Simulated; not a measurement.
# CH₇BOSi₂: a spread of methods and bases, part 2 of 2

Gaussian basis; the settings change from run to run. The steps go on from the part before.

**6. r2SCAN0/def2-TZVP**

This run has unrestricted orbitals, density fitting with cc-pVTZ-jkfit, D4 dispersion.

The input, in.yaml:

```yaml
crystal:
  periodic: [false, false, false]
  atoms:
    - {symbol: O, position_ang: [-1.757354, 1.631335, 0.763043]}
    - {symbol: B, position_ang: [-1.042326, 0.517625, 0.553728]}
    - {symbol: Si, position_ang: [-0.728580, -1.401794, 0.439313]}
    - {symbol: C, position_ang: [0.436581, 0.115028, 0.597933]}
    - {symbol: Si, position_ang: [1.365079, 0.381011, -0.992535]}
    - {symbol: H, position_ang: [-2.705621, 1.489783, 0.698493]}
    - {symbol: H, position_ang: [-0.868180, -2.258767, 1.643481]}
    - {symbol: H, position_ang: [-0.534493, -2.208518, -0.790426]}
    - {symbol: H, position_ang: [1.070692, 0.329750, 1.459578]}
    - {symbol: H, position_ang: [1.861708, 1.778776, -1.110830]}
    - {symbol: H, position_ang: [0.454510, 0.115599, -2.140698]}
    - {symbol: H, position_ang: [2.524883, -0.545027, -1.087178]}
basis:
  gaussian: {orbitals: def2-TZVP, fitting: {mean_field: cc-pVTZ-jkfit}}
magnetization: {spin_polarized: true, initial_magnetization: 0}
hamiltonian: {xc: {name: r2SCAN0}, dispersion: d4}
output: {forces: true}
```

Started as:

```console
> dft run in.yaml --threads 4 --pin off --events-out ev --progress --plain --max-ram 10444MiB
```

The program printed, cut to the lines that bear on the results:

```text
Functional definition: r2SCAN0
  name "r2SCAN0"
  cite "Bursch, Neugebauer, Ehlert & Grimme, J. Chem. Phys. 156, 134105 (2022) doi:10.1063/5.0086040"
  cite "Furness, Kaplan, Ning, Perdew & Sun, J. Phys. Chem. Lett. 11, 8208 (2020) doi:10.1021/acs.jpclett.0c02405"
  cite "Furness, Kaplan, Ning, Perdew & Sun, J. Phys. Chem. Lett. 11, 9248 (2020) doi:10.1021/acs.jpclett.0c03077"
  parent r2scan
[...]
689 factors; integrals over basis functions are off by at most 6.7e-1 eV
[...]
mean field -19627.36593109 eV, -721.2923940612 hartree, gradient 4.0e-5 eV, S^2 0.000000; 0 other end points of the search recorded, 0 dependent functions left out
[...]
reference -19627.36594556 eV, -721.2923945929 hartree; 27, 27 occupied and 182, 182 virtual orbitals, 689 factors
Total energy: -19627.44977813 eV, -721.2954753830 hartree
[...]
Atom 2 at    -0.728580    -1.401794     0.439313 Å, force     0.045138    -0.006355     0.011545 eV/Å
Atom 3 at     0.436581     0.115028     0.597933 Å, force    -0.005241    -0.003705    -0.012270 eV/Å
Atom 4 at     1.365079     0.381011    -0.992535 Å, force     0.015119     0.008560    -0.010370 eV/Å
Atom 5 at    -2.705621     1.489783     0.698493 Å, force     0.242743     0.041521     0.015701 eV/Å
Atom 6 at    -0.868180    -2.258767     1.643481 Å, force     0.010083     0.066896    -0.094653 eV/Å
Atom 7 at    -0.534493    -2.208518    -0.790426 Å, force    -0.012166     0.062090     0.100137 eV/Å
Atom 8 at     1.070692     0.329750     1.459578 Å, force    -0.083249    -0.026022    -0.109421 eV/Å
Atom 9 at     1.861708     1.778776    -1.110830 Å, force    -0.038896    -0.116629     0.009519 eV/Å
Atom 10 at     0.454510     0.115599    -2.140698 Å, force     0.071199     0.023154     0.094004 eV/Å
Atom 11 at     2.524883    -0.545027    -1.087178 Å, force    -0.095353     0.076470     0.005130 eV/Å
Dipole moment:    -0.289602    -0.027099     0.128557 e Å
```

Wall time 8.5 s (4 threads of Arm Neoverse V1, shared host); peak memory 0.57 GiB.

Largest force 0.247 eV/Å, dipole 1.53 D, ⟨S²⟩ 0.000.

**7. rPW86-PBE/cc-pVDZ**

Changes to in.yaml since step 6:

```diff
@@ -16,5 +16,3 @@
 basis:
-  gaussian: {orbitals: def2-TZVP, fitting: {mean_field: cc-pVTZ-jkfit}}
-magnetization: {spin_polarized: true, initial_magnetization: 0}
-hamiltonian: {xc: {name: r2SCAN0}, dispersion: d4}
-output: {forces: true}
+  gaussian: {orbitals: cc-pVDZ}
+hamiltonian: {xc: {name: rPW86-PBE}}
```

Launched as before.

The program printed:

```text
Functional definition: rPW86-PBE
  name "rPW86-PBE"
  cite "Murray, Lee & Langreth, J. Chem. Theory Comput. 5, 2754 (2009) doi:10.1021/ct900365q"
  cite "Perdew, Burke & Ernzerhof, Phys. Rev. Lett. 77, 3865 (1996) doi:10.1103/PhysRevLett.77.3865"
  parent pbe
  exchange = rpw86_x
  correlation = pbe_c
1351 factors; their error is unknown
mean field evaluation 1: about -19640.8694 eV, gradient 7.5e1 eV
mean field evaluation 2: about -19597.2676 eV, gradient 1.4e2 eV
mean field evaluation 4: about -19653.0979 eV, gradient 1.6e1 eV
mean field evaluation 8: about -19653.7113 eV, gradient 3.0e-1 eV
mean field evaluation 16: about -19653.6684 eV, gradient 4.4e-4 eV
mean field -19653.66844170 eV, -722.2589934975 hartree, gradient 5.8e-5 eV, S^2 0.000000; 0 other end points of the search recorded, 0 dependent functions left out
reference -19653.66856030 eV, -722.2589978558 hartree; 27, 27 occupied and 86, 86 virtual orbitals, 1351 factors
Total energy: -19653.66856030 eV, -722.2589978558 hartree
```

Run time: 3.1 s. Hardware: 4 threads of Arm Neoverse V1, shared host; peak memory 0.57 GiB.

**8. B3LYP5/aug-pcseg-2**

This run has charge +1, multiplicity 2, finite nuclei, a point charge of 2.00 e beside it, the search for lower states set to full.

Changes to in.yaml since step 7:

```diff
@@ -16,3 +16,6 @@
 basis:
-  gaussian: {orbitals: cc-pVDZ}
-hamiltonian: {xc: {name: rPW86-PBE}}
+  gaussian: {orbitals: aug-pcseg-2, nuclear_model: gaussian, point_charges: [{charge: 2.00, position_ang: [6.895, 0.408, -0.371]}]}
+total_charge: 1
+magnetization: {spin_polarized: true, initial_magnetization: 1}
+hamiltonian: {xc: {name: B3LYP5}}
+scf: {lower_state_search: full}
```

Launched as before.

The program printed, cut to the lines that bear on the results:

```text
Functional definition: B3LYP5
  name "B3LYP5"
  cite "Stephens, Devlin, Chabalowski & Frisch, J. Phys. Chem. 98, 11623 (1994) doi:10.1021/j100096a001"
  cite "Becke, Phys. Rev. A 38, 3098 (1988) doi:10.1103/PhysRevA.38.3098"
  cite "Lee, Yang & Parr, Phys. Rev. B 37, 785 (1988) doi:10.1103/PhysRevB.37.785"
  cite "Vosko, Wilk & Nusair, Can. J. Phys. 58, 1200 (1980) doi:10.1139/p80-159"
[...]
1710 factors; their error is unknown
[...]
mean field -19615.84093766 eV, -720.8688583645 hartree, gradient 7.6e-5 eV, S^2 0.752390; 8 other end points of the search recorded, 0 dependent functions left out
reference -19615.84128889 eV, -720.8688712721 hartree; 27, 26 occupied and 372, 373 virtual orbitals, 1710 factors
Total energy: -19615.84128889 eV, -720.8688712721 hartree
```

Wall time 1.8 min (4 threads of Arm Neoverse V1, shared host); peak memory 2.6 GiB.

⟨S²⟩ 0.752.

**9. LC-wPBE/6-31G**

Changes to in.yaml since step 8:

```diff
@@ -16,6 +16,3 @@
 basis:
-  gaussian: {orbitals: aug-pcseg-2, nuclear_model: gaussian, point_charges: [{charge: 2.00, position_ang: [6.895, 0.408, -0.371]}]}
-total_charge: 1
-magnetization: {spin_polarized: true, initial_magnetization: 1}
-hamiltonian: {xc: {name: B3LYP5}}
-scf: {lower_state_search: full}
+  gaussian: {orbitals: 6-31G}
+hamiltonian: {xc: {name: LC-wPBE}}
```

Same command.

The program printed, cut to the lines that bear on the results:

```text
Functional definition: LC-wPBE
  name "LC-wPBE"
  cite "Vydrov & Scuseria, J. Chem. Phys. 125, 234109 (2006) doi:10.1063/1.2409292"
  cite "Heyd & Scuseria, J. Chem. Phys. 120, 7274 (2004) doi:10.1063/1.1668634"
  cite "Ernzerhof & Perdew, J. Chem. Phys. 109, 3313 (1998) doi:10.1063/1.476928"
  cite "Perdew, Burke & Ernzerhof, Phys. Rev. Lett. 77, 3865 (1996) doi:10.1103/PhysRevLett.77.3865"
  parent pbe
[...]
832 factors; integrals over basis functions are off by at most 2.5e-4 eV
404 factors; integrals over basis functions are off by at most 1.3e-5 eV
[...]
mean field -19617.63841617 eV, -720.9349144814 hartree, gradient 4.9e-5 eV, S^2 0.000000; 0 other end points of the search recorded, 0 dependent functions left out
reference -19617.63841618 eV, -720.9349144816 hartree; 27, 27 occupied and 40, 40 virtual orbitals, 832 factors
Total energy: -19617.63841618 eV, -720.9349144816 hartree
```

Wall time 1 s (4 threads of Arm Neoverse V1, shared host); peak memory 0.57 GiB.

**10. B3LYP5/cc-pVDZ**

Set apart from the defaults: unrestricted orbitals.

Changes to in.yaml since step 9:

```diff
@@ -16,3 +16,5 @@
 basis:
-  gaussian: {orbitals: 6-31G}
-hamiltonian: {xc: {name: LC-wPBE}}
+  gaussian: {orbitals: cc-pVDZ}
+magnetization: {spin_polarized: true, initial_magnetization: 0}
+hamiltonian: {xc: {name: B3LYP5}}
+output: {forces: true}
```

The command is unchanged.

The program printed, cut to the lines that bear on the results:

```text
Functional definition: B3LYP5
  name "B3LYP5"
  cite "Stephens, Devlin, Chabalowski & Frisch, J. Phys. Chem. 98, 11623 (1994) doi:10.1021/j100096a001"
  cite "Becke, Phys. Rev. A 38, 3098 (1988) doi:10.1103/PhysRevA.38.3098"
  cite "Lee, Yang & Parr, Phys. Rev. B 37, 785 (1988) doi:10.1103/PhysRevB.37.785"
  cite "Vosko, Wilk & Nusair, Can. J. Phys. 58, 1200 (1980) doi:10.1139/p80-159"
[...]
1060 factors; integrals over basis functions are off by at most 1.3e-3 eV
[...]
mean field -19625.09899712 eV, -721.2090857742 hartree, gradient 5.9e-5 eV, S^2 0.000000; 0 other end points of the search recorded, 0 dependent functions left out
[...]
reference -19625.09928873 eV, -721.2090964906 hartree; 27, 27 occupied and 86, 86 virtual orbitals, 1060 factors
Total energy: -19625.09928873 eV, -721.2090964906 hartree
[...]
Atom 2 at    -0.728580    -1.401794     0.439313 Å, force    -0.300029    -0.461584     0.031486 eV/Å
Atom 3 at     0.436581     0.115028     0.597933 Å, force    -0.025477     0.161831     0.065107 eV/Å
Atom 4 at     1.365079     0.381011    -0.992535 Å, force     0.222832     0.099700    -0.252522 eV/Å
Atom 5 at    -2.705621     1.489783     0.698493 Å, force    -0.386880    -0.085211    -0.030660 eV/Å
Atom 6 at    -0.868180    -2.258767     1.643481 Å, force    -0.021107    -0.117533     0.150015 eV/Å
Atom 7 at    -0.534493    -2.208518    -0.790426 Å, force     0.015191    -0.101757    -0.135981 eV/Å
Atom 8 at     1.070692     0.329750     1.459578 Å, force     0.166705     0.062432     0.269709 eV/Å
Atom 9 at     1.861708     1.778776    -1.110830 Å, force     0.076837     0.194579    -0.025923 eV/Å
Atom 10 at     0.454510     0.115599    -2.140698 Å, force    -0.089975    -0.020657    -0.152712 eV/Å
Atom 11 at     2.524883    -0.545027    -1.087178 Å, force     0.162382    -0.118929    -0.022050 eV/Å
Dipole moment:    -0.320942     0.033502     0.129397 e Å
```

Wall time 3.1 s (4 threads of Arm Neoverse V1, shared host); peak memory 0.57 GiB.

Largest force 0.551 eV/Å, dipole 1.67 D, ⟨S²⟩ 0.000.

**11. All runs side by side**

```tsv
level	charge	multiplicity	geometry	functions	energy (eV)	time
rPW86-PBE/def2-SVP	0	1	shaken	113	-19641.904	3.4 s
B97/def2-TZVPP	0	1	relaxed	275	-19628.363	10 s
PBE/def2-TZVPD	0	1	relaxed	263	-19618.766	3.3 s
wB97M-V/def2-SVP	0	1	scaled	113	-19616.069	7 s
r2SCAN0/def2-TZVP	0	1	relaxed	209	-19627.450	8.5 s
rPW86-PBE/cc-pVDZ	0	1	relaxed	113	-19653.669	3.1 s
B3LYP5/aug-pcseg-2	1	2	relaxed, point charge	399	-19615.841	1.8 min
LC-wPBE/6-31G	0	1	relaxed	67	-19617.638	1 s
B3LYP5/cc-pVDZ	0	1	relaxed	113	-19625.099	3.1 s
```

**12. Outcome**

What follows sums up all 2 parts.

| quantity | value |
| --- | --- |
| runs | 9 |
| quickest | LC-wPBE/6-31G, 1 s |
| slowest | B3LYP5/aug-pcseg-2, 1.8 min |
| spread of total energies, same state and geometry | 36.0 eV |
| dipole, same state and geometry | 1.53 to 1.67 D |

In words: Run time spans a factor of 106, from LC-wPBE/6-31G to B3LYP5/aug-pcseg-2. The jobs differ in tasks and options as well as level. The totals spread over 36 eV; they can't be compared across methods or bases. At the PBE0-D4/def2-TZVP geometry and in the same state, the sound runs without point charges leave forces up to 0.55 eV/Å (B3LYP5/cc-pVDZ), against 7.0 eV/Å where the atoms were moved. At that geometry and state the dipole changes by 9 % between the lowest and highest value.
